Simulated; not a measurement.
# RbBa3: single points about a listed cell

How do energy, forces, pressure and gap of RbBa3 change under moves of single atoms, swapped elements, other functionals? Each case is one self-consistent run.

Method: DFT PBEsol, scalar-relativistic, plane waves, PAW.

1 further run of the same task is left out (it didn't finish).

## (1) The starting structure

It takes space group Fm-3m (No. 225, cubic). Conventional cell: a = 10.362 Å, b = 10.362 Å, c = 10.362 Å, α = 90.00°, β = 90.00°, γ = 90.00°. Rb (site symmetry m-3m) has 8 Ba at 4.49 Å as nearest neighbours. Around Ba (site symmetry -43m) lie 4 Rb at 4.49 Å and 4 Ba at 4.49 Å. Around Ba (site symmetry m-3m) lie 8 Ba at 4.49 Å.

Coordinates:

```
CELL_PARAMETERS angstrom
0.00000 5.18116 5.18116
5.18116 0.00000 5.18116
5.18116 5.18116 0.00000
ATOMIC_POSITIONS crystal
Rb 0.00000 0.00000 0.00000
Ba 0.25000 0.25000 0.25000
Ba 0.75000 0.75000 0.75000
Ba 0.50000 0.50000 0.50000
```

The structure comes from the Materials Project (structure only).

## (2) One element swapped, cell strained: Ba → Sr, first probe

What differs from the listed cell: Sr takes all sites of Ba, and lengths are scaled by 0.958 as a first guess of the size; strain xx, yy, zz, yz, xz, xy = -2.2, -2.2, -2.2, +0.0, +0.0, +0.0 %.

input.yaml reads:

```yaml
crystal:
  lattice:
    - [0.0, 4.8565795385, 4.8565795385]
    - [4.8565795385, 0.0, 4.8565795385]
    - [4.8565795385, 4.8565795385, 0.0]
  atoms:
    - { symbol: Rb, position: [0.0, 0.0, 0.0] }
    - { symbol: Sr, position: [0.25, 0.25, 0.25] }
    - { symbol: Sr, position: [0.75, 0.75, 0.75] }
    - { symbol: Sr, position: [0.5, 0.5, 0.5] }
basis:
  ecutwfc: 420
kpoints:
  mp_grid: { grid: [4, 4, 4] }
hamiltonian:
  xc: pbesol
scf:
  occupations: { method: gaussian, width: 0.1 }
output:
  forces: true
  stress: true
  eigenvalues: true
```

Run with:

```console
dft run input.yaml --threads 1 --pin off --max-ram 1331MiB --backend cpu --events-out ev --progress --plain --runs-dir out
```

Output (excerpt; [...] marks lines left out):

```text
[...]
SCF converged after 7 iterations
Free energy (F): -13693.117553 eV
[...]
E sigma→0 (E₀):  -13693.107158 eV
Entropy (-TS):   -0.020790 eV (-5.198 meV/atom)
Fermi energy:    4.617639 eV
[...]
--- Forces (eV/Å), atoms counted from 1 ---
  atom   1  Rb    -0.00000000     0.00000000     0.00000000
  atom   2  Sr     0.00000000     0.00000000    -0.00000000
  atom   3  Sr     0.00000000     0.00000000     0.00000000
  atom   4  Sr    -0.00000000     0.00000000    -0.00000000
[...]
--- Stress (GPa, compression-positive) ---
       -0.043709       0.000000      -0.000000
        0.000000      -0.043709       0.000000
       -0.000000       0.000000      -0.043709
  P = ⅓ Tr σ = -0.0437 GPa (-0.437 kbar)
--- Band table (eV; the first three rows and the last of 8) ---
  k-point 0: bands = ["-32.2751", "-32.2726", "-32.1142", "-23.3401", "-14.2704", "-14.2704", "-14.2704", "-14.2619", "-14.2619", "-14.2619", "-14.0986", "-14.0986", "-14.0986", "-7.4938", "-7.4938", "-7.4938", "1.1725", "4.6195", "4.6195", "5.0689", "5.0689", "5.0689", "5.0955", "5.0955"]
[...]
```

It took 5.9 s on 1 thread of an x86-64 CPU, shared host; peak memory 0.44 GiB.

## (3) One element swapped, cell strained: Ba → Sr

input.yaml, as its differences from that of step 2:

```diff
@@ -13,3 +13,3 @@
 kpoints:
-  mp_grid: { grid: [4, 4, 4] }
+  mp_grid: { grid: [8, 8, 8] }
 hamiltonian:
```

Run with:

```console
dft run input.yaml --threads 1 --pin off --max-ram 1331MiB --backend cpu --events-out ev --progress --plain --runs-dir out
```

Output (excerpt; [...] marks lines left out):

```text
Warning: RAYON_NUM_THREADS=1 ignored (pool sized by the plan → 1); use --threads N
[...]
Pseudopotentials: kind: paw
Pseudopotential: Rb, paw, valence charge 9, recommended cutoff 420 eV (normal), Rb.paw
Pseudopotential: Sr, paw, valence charge 10, recommended cutoff 420 eV (normal), Sr.paw
Functional definition: PBEsol
[...]
Crystal: 4 atoms, lattice volume = 229.098 Å³
Basis set: ecut = 420 eV, 4477 PW (Γ), exchange–correlation on 96×96×96 points (8 copies of the dense FFT grid, shifted against one another)
Bands: 24, of which v1, the nominal top of the filled ones, is band 20 counted from 1 (19 counted from 0)
Symmetry: 48 space group operations
Space group: Fm-3m (ITA 225), of the structure as read, at distance tolerance 6.1e-5 Å
k-points: 29 of 512
[...]
SCF iter   1: F=—  HF=-13693.099409 eV  |F-HF|=—  |Δ(HF+E_count)|=         —  Δρ=1.18e-3  dr2=1.69e-3  ethr=1.77e-3  ⟨swp⟩=10.2  Hψ=3856  notcnv=0
[...]
SCF iter   6: F=-13693.100248 eV  HF=-13693.100248 eV  |F-HF|=1.83e-8  |Δ(HF+E_count)|=   1.81e-7  Δρ=3.88e-6  dr2=4.98e-8  ethr=2.56e-10  ⟨swp⟩=9.6  Hψ=3814  notcnv=0
[...]
SCF converged after 6 iterations
Free energy (F): -13693.100248 eV
[...]
E sigma→0 (E₀):  -13693.092551 eV
Entropy (-TS):   -0.015393 eV (-3.848 meV/atom)
Fermi energy:    4.542027 eV
[...]
--- Forces (eV/Å), atoms counted from 1 ---
  atom   1  Rb    -0.00000000     0.00000000     0.00000000
  atom   2  Sr     0.00000000    -0.00000000     0.00000000
  atom   3  Sr    -0.00000000     0.00000000    -0.00000000
  atom   4  Sr    -0.00000000     0.00000000     0.00000000
[...]
--- Stress (GPa, compression-positive) ---
        0.122772       0.000000       0.000000
        0.000000       0.122772       0.000000
       -0.000000      -0.000000       0.122772
  P = ⅓ Tr σ = 0.1228 GPa (1.228 kbar)
--- Band table (eV; the first three rows and the last of 29) ---
[... band rows left out ...]
[...]
```

Run time: 13 s. Hardware: 1 thread of an x86-64 CPU, shared host; peak memory 0.5 GiB.

## (4) One element swapped, cell strained: Rb → Cs, first probe

The change: Cs takes all sites of Rb, and lengths are scaled by 1.017 as a first guess of the size; strain xx, yy, zz, yz, xz, xy = +2.1, +2.1, +2.1, +0.0, +0.0, +0.0 %.

input.yaml reads:

```yaml
crystal:
  lattice:
    - [0.0, 5.3794981908, 5.3794981908]
    - [5.3794981908, 0.0, 5.3794981908]
    - [5.3794981908, 5.3794981908, 0.0]
  atoms:
    - { symbol: Cs, position: [0.0, 0.0, 0.0] }
    - { symbol: Ba, position: [0.25, 0.25, 0.25] }
    - { symbol: Ba, position: [0.75, 0.75, 0.75] }
    - { symbol: Ba, position: [0.5, 0.5, 0.5] }
basis:
  ecutwfc: 420
kpoints:
  mp_grid: { grid: [4, 4, 4] }
hamiltonian:
  xc: pbesol
scf:
  occupations: { method: gaussian, width: 0.1 }
output:
  forces: true
  stress: true
  eigenvalues: true
```

Run with:

```console
dft run input.yaml --threads 1 --pin off --max-ram 1331MiB --backend cpu --events-out ev --progress --plain --runs-dir out
```

Output (excerpt; [...] marks lines left out):

```text
Warning: RAYON_NUM_THREADS=1 ignored (pool sized by the plan → 1); use --threads N
[...]
[... 1 set-up line as earlier in the session ...]
Pseudopotential: Cs, paw, valence charge 9, recommended cutoff 420 eV (normal), Cs.paw
Pseudopotential: Ba, paw, valence charge 10, recommended cutoff 420 eV (normal), Ba.paw
[... 1 set-up line as earlier in the session ...]
[...]
Crystal: 4 atoms, lattice volume = 311.355 Å³
Basis set: ecut = 420 eV, 6081 PW (Γ), exchange–correlation on 108×108×108 points (8 copies of the dense FFT grid, shifted against one another)
Bands: 24, of which v1, the nominal top of the filled ones, is band 20 counted from 1 (19 counted from 0)
[... 1 set-up line as earlier in the session ...]
Space group: Fm-3m (ITA 225), of the structure as read, at distance tolerance 6.8e-5 Å
k-points: 8 of 64
[...]
SCF iter   1: F=—  HF=-23172.846695 eV  |F-HF|=—  |Δ(HF+E_count)|=         —  Δρ=1.56e-3  dr2=5.88e-3  ethr=1.77e-3  ⟨swp⟩=9.5  Hψ=1091  notcnv=0
[...]
SCF iter   6: F=-23172.849453 eV  HF=-23172.849453 eV  |F-HF|=2.51e-9  |Δ(HF+E_count)|=   1.25e-8  Δρ=3.21e-6  dr2=4.18e-8  ethr=2.56e-10  ⟨swp⟩=9.9  Hψ=1223  notcnv=0
[...]
SCF converged after 6 iterations
Free energy (F): -23172.849453 eV
[...]
E sigma→0 (E₀):  -23172.828015 eV
Entropy (-TS):   -0.042877 eV (-10.719 meV/atom)
Fermi energy:    4.158662 eV
[...]
--- Forces (eV/Å), atoms counted from 1 ---
  atom   1  Cs     0.00000000    -0.00000000     0.00000000
  atom   2  Ba     0.00000000    -0.00000000     0.00000000
  atom   3  Ba     0.00000000     0.00000000    -0.00000000
  atom   4  Ba     0.00000000     0.00000000     0.00000000
[...]
--- Stress (GPa, compression-positive) ---
       -0.779633      -0.000000       0.000000
       -0.000000      -0.779633       0.000000
       -0.000000      -0.000000      -0.779633
  P = ⅓ Tr σ = -0.7796 GPa (-7.796 kbar)
--- Band table (eV; the first three rows and the last of 8) ---
[... band rows left out ...]
[...]
```

Run time: 10 s. Hardware: 1 thread of an x86-64 CPU, shared host; peak memory 0.53 GiB.

## (5) Substitution of an element, cell strained: Rb → Cs

input.yaml, as its differences from that of step 4:

```diff
@@ -13,3 +13,3 @@
 kpoints:
-  mp_grid: { grid: [4, 4, 4] }
+  mp_grid: { grid: [8, 8, 8] }
 hamiltonian:
@@ -22 +22,6 @@
   eigenvalues: true
+  populations: true
+  write_density: true
+  write_potential: true
+  elf: true
+  volumetric_format: npy
```

Run with:

```console
dft run input.yaml --threads 1 --pin off --max-ram 1331MiB --backend cpu --events-out ev --progress --plain --runs-dir out
```

Output (excerpt; [...] marks lines left out):

```text
Warning: RAYON_NUM_THREADS=1 ignored (pool sized by the plan → 1); use --threads N
[...]
[... 4 set-up lines as earlier in the session ...]
[...]
Crystal: 4 atoms, lattice volume = 311.355 Å³
Basis set: ecut = 420 eV, 6081 PW (Γ), exchange–correlation on 108×108×108 points (8 copies of the dense FFT grid, shifted against one another)
Bands: 24, of which v1, the nominal top of the filled ones, is band 20 counted from 1 (19 counted from 0)
[... 2 set-up lines as earlier in the session ...]
k-points: 29 of 512
[...]
SCF iter   1: F=—  HF=-23172.837957 eV  |F-HF|=—  |Δ(HF+E_count)|=         —  Δρ=1.42e-3  dr2=5.07e-3  ethr=1.77e-3  ⟨swp⟩=9.4  Hψ=3955  notcnv=0
[...]
SCF converged after 7 iterations
Free energy (F): -23172.840645 eV
[...]
E sigma→0 (E₀):  -23172.818516 eV
Entropy (-TS):   -0.044258 eV (-11.064 meV/atom)
Fermi energy:    4.183869 eV
[...]
--- Forces (eV/Å), atoms counted from 1 ---
  atom   1  Cs    -0.00000000     0.00000000    -0.00000000
  atom   2  Ba    -0.00000000    -0.00000000     0.00000000
  atom   3  Ba    -0.00000000     0.00000000     0.00000000
  atom   4  Ba     0.00000000    -0.00000000     0.00000000
[...]
--- Stress (GPa, compression-positive) ---
       -0.866521       0.000000       0.000000
        0.000000      -0.866521      -0.000000
       -0.000000      -0.000000      -0.866521
  P = ⅓ Tr σ = -0.8665 GPa (-8.665 kbar)
--- Band table (eV; the first three rows and the last of 29) ---
[... band rows left out ...]
[...]
--- Löwdin populations: 4 sites ---
  site symbol       q [e]
     0     Cs      9.2367
     1     Ba      9.4278
     2     Ba      9.4278
     3     Ba      9.4913
  spilling = 0.036319 (of n_electrons = 39.000000)
```

It took 35 s on 1 thread of an x86-64 CPU, shared host; peak memory 0.61 GiB.

Per atom:

```
atom  Löwdin electrons
 Cs1              9.24
 Ba2              9.43
 Ba3              9.43
 Ba4              9.49
```

The Löwdin counts miss 1.42 of the 39 electrons, which the atomic orbitals do not span, so they are no charges.

Axes a, b and c in the maps are those of this run's conventional cell (a, b, c = 10.759, 10.759, 10.759 Å).

Density in a lattice plane of the grid's cell (edges 10.76 and 10.76 Å, at 0.000 of the third edge), which holds Cs and Ba.

Ten even steps from ' ' (-0.06 e/Å³) to '@' (1.34 e/Å³):
```
##%%==..          ..++@@@@@@++..          ..==%%
==--..              ..--==--..              ..--
..                                              
                                                
                                                
                                                
                        ..                      
==--..              ..--==--..              ..--
@@@@++..          ..==%%##%%==..          ..++@@
..####..          ..**++  ++**..          ..####
@@@@++..          ..==%%##%%==..          ..++@@
==--..              ..--==--..              ..--
                        ..                      
                                                
                                                
                                                
..                                              
==--..              ..--==--..              ..--
##%%==..          ..++@@@@@@++..          ..==%%
  ++**..          ..####..####..          ..**++
```
Columns run along the first of these edges and rows up along the second, over one cell in 24 and 20 even steps from the bottom left corner. Atoms in the plane (fractional): Cs at (0.00, 0.00), Cs at (0.50, 0.50), Ba at (0.00, 0.50), Ba at (0.50, 0.00).

ELF in the same plane.

Values, 12 rows by 12 columns:
```
0.88 0.74 0.07 0.40 0.13 0.57 0.87 0.57 0.13 0.40 0.07 0.74
0.12 0.07 0.24 0.50 0.45 0.13 0.10 0.13 0.46 0.50 0.24 0.07
0.30 0.40 0.50 0.50 0.50 0.40 0.30 0.40 0.50 0.50 0.50 0.40
0.10 0.13 0.45 0.50 0.24 0.07 0.12 0.07 0.24 0.50 0.46 0.13
0.87 0.57 0.13 0.40 0.07 0.74 0.88 0.74 0.07 0.40 0.13 0.57
0.04 0.87 0.10 0.30 0.12 0.88 0.03 0.88 0.12 0.30 0.10 0.87
0.87 0.57 0.13 0.40 0.07 0.74 0.88 0.74 0.07 0.40 0.13 0.57
0.10 0.13 0.46 0.50 0.24 0.07 0.12 0.07 0.24 0.50 0.45 0.13
0.30 0.40 0.50 0.50 0.50 0.40 0.30 0.40 0.50 0.50 0.50 0.40
0.12 0.07 0.24 0.50 0.46 0.13 0.10 0.13 0.45 0.50 0.24 0.07
0.88 0.74 0.07 0.40 0.13 0.57 0.87 0.57 0.13 0.40 0.07 0.74
0.03 0.88 0.12 0.30 0.10 0.87 0.04 0.87 0.10 0.30 0.12 0.88
```
Columns run along the first of these edges and rows up along the second, over one cell in 12 and 12 even steps from the bottom left corner. Atoms in the plane (fractional): Cs at (0.00, 0.00), Cs at (0.50, 0.50), Ba at (0.00, 0.50), Ba at (0.50, 0.00).

Both are smooth fields of the valence electrons: close to the nuclei they are not physical.

Maxima of ELF outside the ion cores: 0.53 between the atoms, 2.8 Å from Ba.

## (6) Functional and cell changed: LDA

Against the listed cell: strain xx, yy, zz, yz, xz, xy = -3.6, -3.6, -3.6, +0.0, +0.0, +0.0 %.

input.yaml reads:

```yaml
crystal:
  lattice:
    - [0.0, 4.9953069702, 4.9953069702]
    - [4.9953069702, 0.0, 4.9953069702]
    - [4.9953069702, 4.9953069702, 0.0]
  atoms:
    - { symbol: Rb, position: [0.0, 0.0, 0.0] }
    - { symbol: Ba, position: [0.25, 0.25, 0.25] }
    - { symbol: Ba, position: [0.75, 0.75, 0.75] }
    - { symbol: Ba, position: [0.5, 0.5, 0.5] }
basis:
  ecutwfc: 420
kpoints:
  mp_grid: { grid: [8, 8, 8] }
hamiltonian:
  xc: lda
scf:
  occupations: { method: gaussian, width: 0.1 }
output:
  forces: true
  stress: true
  eigenvalues: true
  write_density: true
  write_potential: true
  elf: true
  volumetric_format: npy
```

Run with:

```console
dft run input.yaml --threads 1 --pin off --max-ram 1331MiB --backend cpu --events-out ev --progress --plain --runs-dir out
```

Output (excerpt; [...] marks lines left out):

```text
Warning: RAYON_NUM_THREADS=1 ignored (pool sized by the plan → 1); use --threads N
[...]
[... 3 set-up lines as earlier in the session ...]
Functional definition: SPW92
[...]
Crystal: 4 atoms, lattice volume = 249.297 Å³
Basis set: ecut = 420 eV, 4909 PW (Γ)
Bands: 24, of which v1, the nominal top of the filled ones, is band 20 counted from 1 (19 counted from 0)
[... 1 set-up line as earlier in the session ...]
Space group: Fm-3m (ITA 225), of the structure as read, at distance tolerance 6.3e-5 Å
k-points: 29 of 512
[...]
SCF iter   1: F=—  HF=-20508.911781 eV  |F-HF|=—  |Δ(HF+E_count)|=         —  Δρ=3.30e-3  dr2=1.51e-2  ethr=1.77e-3  ⟨swp⟩=8.6  Hψ=3832  notcnv=0
[...]
SCF iter   7: F=-20508.907622 eV  HF=-20508.907622 eV  |F-HF|=3.67e-9  |Δ(HF+E_count)|=   5.84e-8  Δρ=1.82e-6  dr2=1.59e-8  ethr=2.56e-10  ⟨swp⟩=14.2  Hψ=6391  notcnv=0
[...]
SCF converged after 7 iterations
Free energy (F): -20508.907622 eV
[...]
E sigma→0 (E₀):  -20508.889308 eV
Entropy (-TS):   -0.036628 eV (-9.157 meV/atom)
Fermi energy:    5.094766 eV
[...]
--- Forces (eV/Å), atoms counted from 1 ---
  atom   1  Rb    -0.00000000     0.00000000     0.00000000
  atom   2  Ba    -0.00000000    -0.00000000     0.00000000
  atom   3  Ba    -0.00000000     0.00000000     0.00000000
  atom   4  Ba     0.00000000     0.00000000     0.00000000
[...]
--- Stress (GPa, compression-positive) ---
       -0.453709       0.000000      -0.000000
        0.000000      -0.453709       0.000000
        0.000000       0.000000      -0.453709
  P = ⅓ Tr σ = -0.4537 GPa (-4.537 kbar)
--- Band table (eV; the first three rows and the last of 29) ---
  k-point 0: bands = ["-23.9907", "-23.9753", "-23.8605", "-22.7827", "-9.1498", "-9.1498", "-9.1498", "-9.1272", "-9.1272", "-9.1272", "-8.9071", "-8.9071", "-8.9071", "-6.9175", "-6.9175", "-6.9175", "2.4255", "4.7980", "4.7980", "5.6068", "5.6068", "5.6068", "5.8882", "5.8882"]
[...]
```

Run time: 25 s. Hardware: 1 thread of an x86-64 CPU, shared host; peak memory 0.49 GiB.

Axes a, b and c in the maps are those of this run's conventional cell (a, b, c = 9.991, 9.991, 9.991 Å).

Density in a lattice plane of the grid's cell (edges 9.99 and 9.99 Å, at 0.000 of the third edge), which holds Rb and Ba.

Ten even steps from ' ' (0.03 e/Å³) to '@' (2.08 e/Å³):
```
@@%%--              --**++**--              --%%
::..                ..::--::..                ..
                                                
                                                
                                                
                                                
                                                
--::..                ..::..                ..::
++**--              --%%@@%%--              --**
  ==++..            ++@@==@@++            ..++==
++**--              --%%@@%%--              --**
--::..                ..::..                ..::
                                                
                                                
                                                
                                                
                                                
::..                ..::--::..                ..
@@%%--              --**++**--              --%%
==@@++            ..++==  ==++..            ++@@
```
Columns run along the first of these edges and rows up along the second, over one cell in 24 and 20 even steps from the bottom left corner. Atoms in the plane (fractional): Rb at (0.00, 0.00), Rb at (0.50, 0.50), Ba at (0.00, 0.50), Ba at (0.50, 0.00).

ELF in the same plane.

Values, 12 rows by 12 columns:
```
0.87 0.62 0.08 0.42 0.13 0.68 0.87 0.68 0.13 0.42 0.08 0.62
0.08 0.08 0.30 0.45 0.36 0.13 0.16 0.13 0.36 0.45 0.30 0.08
0.35 0.42 0.45 0.42 0.45 0.42 0.35 0.42 0.45 0.42 0.45 0.42
0.16 0.13 0.36 0.45 0.30 0.08 0.08 0.08 0.30 0.45 0.36 0.13
0.87 0.68 0.13 0.42 0.08 0.62 0.87 0.62 0.08 0.42 0.13 0.68
0.04 0.87 0.16 0.35 0.08 0.87 0.00 0.87 0.08 0.35 0.16 0.87
0.87 0.68 0.13 0.42 0.08 0.62 0.87 0.62 0.08 0.42 0.13 0.68
0.16 0.13 0.36 0.45 0.30 0.08 0.08 0.08 0.30 0.45 0.36 0.13
0.35 0.42 0.45 0.42 0.45 0.42 0.35 0.42 0.45 0.42 0.45 0.42
0.08 0.08 0.30 0.45 0.36 0.13 0.16 0.13 0.36 0.45 0.30 0.08
0.87 0.62 0.08 0.42 0.13 0.68 0.87 0.68 0.13 0.42 0.08 0.62
0.00 0.87 0.08 0.35 0.16 0.87 0.04 0.87 0.16 0.35 0.08 0.87
```
Columns run along the first of these edges and rows up along the second, over one cell in 12 and 12 even steps from the bottom left corner. Atoms in the plane (fractional): Rb at (0.00, 0.00), Rb at (0.50, 0.50), Ba at (0.00, 0.50), Ba at (0.50, 0.00).

Both are smooth fields of the valence electrons: close to the nuclei they are not physical.

Outside the cores ELF peaks at 0.46 between the atoms, 2.7 Å from Ba.

(Continued in part 2 of 2.)
